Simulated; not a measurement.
**Molecular dynamics of AlH6ClO4**

Input file:

```yaml
accuracy: low
crystal:
  lattice:
    - [4.391, -6.60715, 0.0]
    - [4.391, 6.60715, 0.0]
    - [-2.85313, 0.0, 4.261471]
  atoms:
    - { symbol: Al, position: [0.00545713, 0.92510912, 0.20604685] }
    - { symbol: Al, position: [0.89625917, 0.01804881, 0.72602059] }
    - { symbol: H, position: [0.17398784, 0.32188737, 0.30919299] }
    - { symbol: H, position: [0.66984625, 0.77072576, 0.1561978] }
    - { symbol: H, position: [0.79591488, 0.61286217, 0.60501862] }
    - { symbol: H, position: [0.27151713, 0.20461382, 0.77660331] }
    - { symbol: H, position: [0.93011207, 0.61399532, 0.2203615] }
    - { symbol: H, position: [0.25539625, 0.09462787, 0.04210523] }
    - { symbol: H, position: [0.07098277, 0.36515624, 0.68672277] }
    - { symbol: H, position: [0.53333817, 0.8760807, 0.56594849] }
    - { symbol: H, position: [0.15456724, 0.6982447, 0.25055885] }
    - { symbol: H, position: [0.41681796, 1.06900696, 0.28564753] }
    - { symbol: H, position: [0.87515356, 0.3050218, 0.60750905] }
    - { symbol: H, position: [0.61912425, 0.08043162, 0.82752345] }
    - { symbol: Cl, position: [0.37686709, 0.69571876, 0.74336039] }
    - { symbol: Cl, position: [0.69100674, 0.34919545, 0.20113903] }
    - { symbol: O, position: [0.02544807, 0.14658081, 0.16848653] }
    - { symbol: O, position: [0.79590261, 0.86232852, 0.30846982] }
    - { symbol: O, position: [0.83720132, 0.7926413, 0.78402128] }
    - { symbol: O, position: [0.17557262, 0.09095119, 0.73548204] }
    - { symbol: O, position: [0.06202082, 0.72197572, 0.30047746] }
    - { symbol: O, position: [0.25653054, 1.0327555, 0.1966735] }
    - { symbol: O, position: [0.98060655, 0.28613847, 0.73817276] }
    - { symbol: O, position: [0.62317124, 0.00015066, 0.5960935] }
basis:
  ecutwfc: 420.0
kpoints:
  mp_grid: { grid: [2, 2, 3] }
hamiltonian:
  xc: pbe
scf:
  occupations: { method: fermi_dirac, width: 0.05 }
  lower_state_search: "off"
md:
  timestep: 0.5
  n_steps: 330
  ensemble: nvt_nose_hoover
  temperature: 1920.0
  initial_velocities: maxwell_boltzmann
  seed: 610286
  nose_hoover: { tau: 200.0, chain_length: 1 }
```

Run as:

```bash
$ dft run input.yaml --threads 1 --pin off --max-ram 3072MiB --backend cpu --events-out ev --progress --plain --runs-dir out
```

It goes on from the last frame of an earlier run, with new velocities.

Output, in part (step lines):

```
md step     0: t =     0.00 fs  T =  1920.0 K  F+E_penalty+E_count = -7971.09854332 eV  E_kin = 5.708122 eV  conserved = -7965.39042177 eV  (9 SCF iters)
md step     1: t =     0.50 fs  T =  2076.8 K  F+E_penalty+E_count = -7971.58369895 eV  E_kin = 6.174146 eV  conserved = -7965.40955221 eV  (8 SCF iters)
md step     2: t =     1.00 fs  T =  2392.1 K  F+E_penalty+E_count = -7972.55858183 eV  E_kin = 7.111718 eV  conserved = -7965.44685436 eV  (9 SCF iters)
md step     3: t =     1.50 fs  T =  2691.9 K  F+E_penalty+E_count = -7973.46856055 eV  E_kin = 8.003078 eV  conserved = -7965.46543953 eV  (9 SCF iters)
md step     4: t =     2.00 fs  T =  2865.5 K  F+E_penalty+E_count = -7973.98646600 eV  E_kin = 8.519084 eV  conserved = -7965.46726285 eV  (9 SCF iters)
md step     5: t =     2.50 fs  T =  2884.9 K  F+E_penalty+E_count = -7974.04280512 eV  E_kin = 8.576735 eV  conserved = -7965.46581928 eV  (7 SCF iters)
md step     6: t =     3.00 fs  T =  2757.4 K  F+E_penalty+E_count = -7973.65908200 eV  E_kin = 8.197841 eV  conserved = -7965.46081090 eV  (6 SCF iters)
md step     7: t =     3.50 fs  T =  2524.5 K  F+E_penalty+E_count = -7972.94723419 eV  E_kin = 7.505310 eV  conserved = -7965.44128362 eV  (7 SCF iters)
[... lines left out ...]
md step   330: t =   165.00 fs  T =  2037.3 K  F+E_penalty+E_count = -7971.74869808 eV  E_kin = 6.056994 eV  conserved = -7965.46080330 eV  (9 SCF iters)
```

The steps, from the saved trajectory:

```tsv
time (fs)	T (K)	potential energy less start (eV)	conserved less start (meV/atom)
0.0	1920	0.000	0.00
5.5	1990	-0.246	-1.52
11.0	1477	1.286	-1.09
16.5	1941	-0.148	-3.31
22.0	1824	0.240	-1.61
27.5	2611	-2.139	-3.20
33.0	2562	-1.977	-2.41
38.5	2369	-1.397	-1.91
44.0	2141	-0.717	-1.62
49.5	1935	-0.121	-1.95
55.0	1961	-0.216	-2.39
60.5	2101	-0.646	-2.57
66.0	2123	-0.713	-2.43
71.5	2126	-0.730	-2.35
77.0	2231	-1.057	-2.59
82.5	2079	-0.606	-2.23
88.0	1984	-0.329	-2.02
93.5	2068	-0.584	-1.89
99.0	2186	-0.954	-2.21
104.5	1642	0.666	-1.63
110.0	2012	-0.458	-2.21
115.5	1838	0.055	-1.92
121.0	2053	-0.603	-2.29
126.5	1727	0.342	-2.74
132.0	1838	0.018	-2.19
137.5	2001	-0.484	-2.55
143.0	2155	-0.959	-2.88
148.5	2168	-0.985	-1.96
154.0	2181	-1.048	-2.43
159.5	1682	0.438	-2.01
165.0	2037	-0.650	-2.93
```

The run went to its last step. The conserved energy stayed within 4 meV per atom of its start (net change -2.9 meV per atom), so there is no drift, though single steps change it by up to 56 meV in the whole system, a sign of fast motions only just resolved. A run of 0.17 ps of so small a system gives no equilibrium averages. Limits of this set-up: low accuracy level.

Mean squared displacements from the first frame to the last, about the centre of mass: Al 0.27 Å², H 1.77 Å², Cl 0.65 Å², O 0.61 Å².

Last frame:

```xyz
24
Lattice="4.3910 -6.6071 0.0000 4.3910 6.6071 0.0000 -2.8531 0.0000 4.2615" Properties=species:S:1:pos:R:3
Al 3.783 6.197 1.019
Al 2.583 -5.898 3.179
H 0.830 1.497 1.309
H 6.490 1.641 1.053
H 6.176 -1.547 2.883
H -0.013 -1.155 3.285
H 6.498 -2.132 1.317
H 0.740 -2.525 0.092
H -0.068 2.877 3.064
H 4.285 1.461 2.791
H 1.023 5.238 0.475
H 4.277 3.643 1.422
H 2.983 -3.363 3.322
H 0.399 -4.016 3.885
Cl 2.575 2.033 2.547
Cl 3.152 -2.123 1.294
O 0.570 0.791 0.659
O 6.750 0.847 1.353
O 5.661 -0.690 3.443
O -0.351 -0.449 2.737
O 1.824 4.905 0.549
O 4.569 4.347 0.900
O 3.566 -4.145 3.453
O 0.776 -4.614 3.110
```

Run time: 19 min on 1 thread of AMD EPYC 9R14 (Zen 4), with other jobs on the host, peak memory 0.62 GiB.
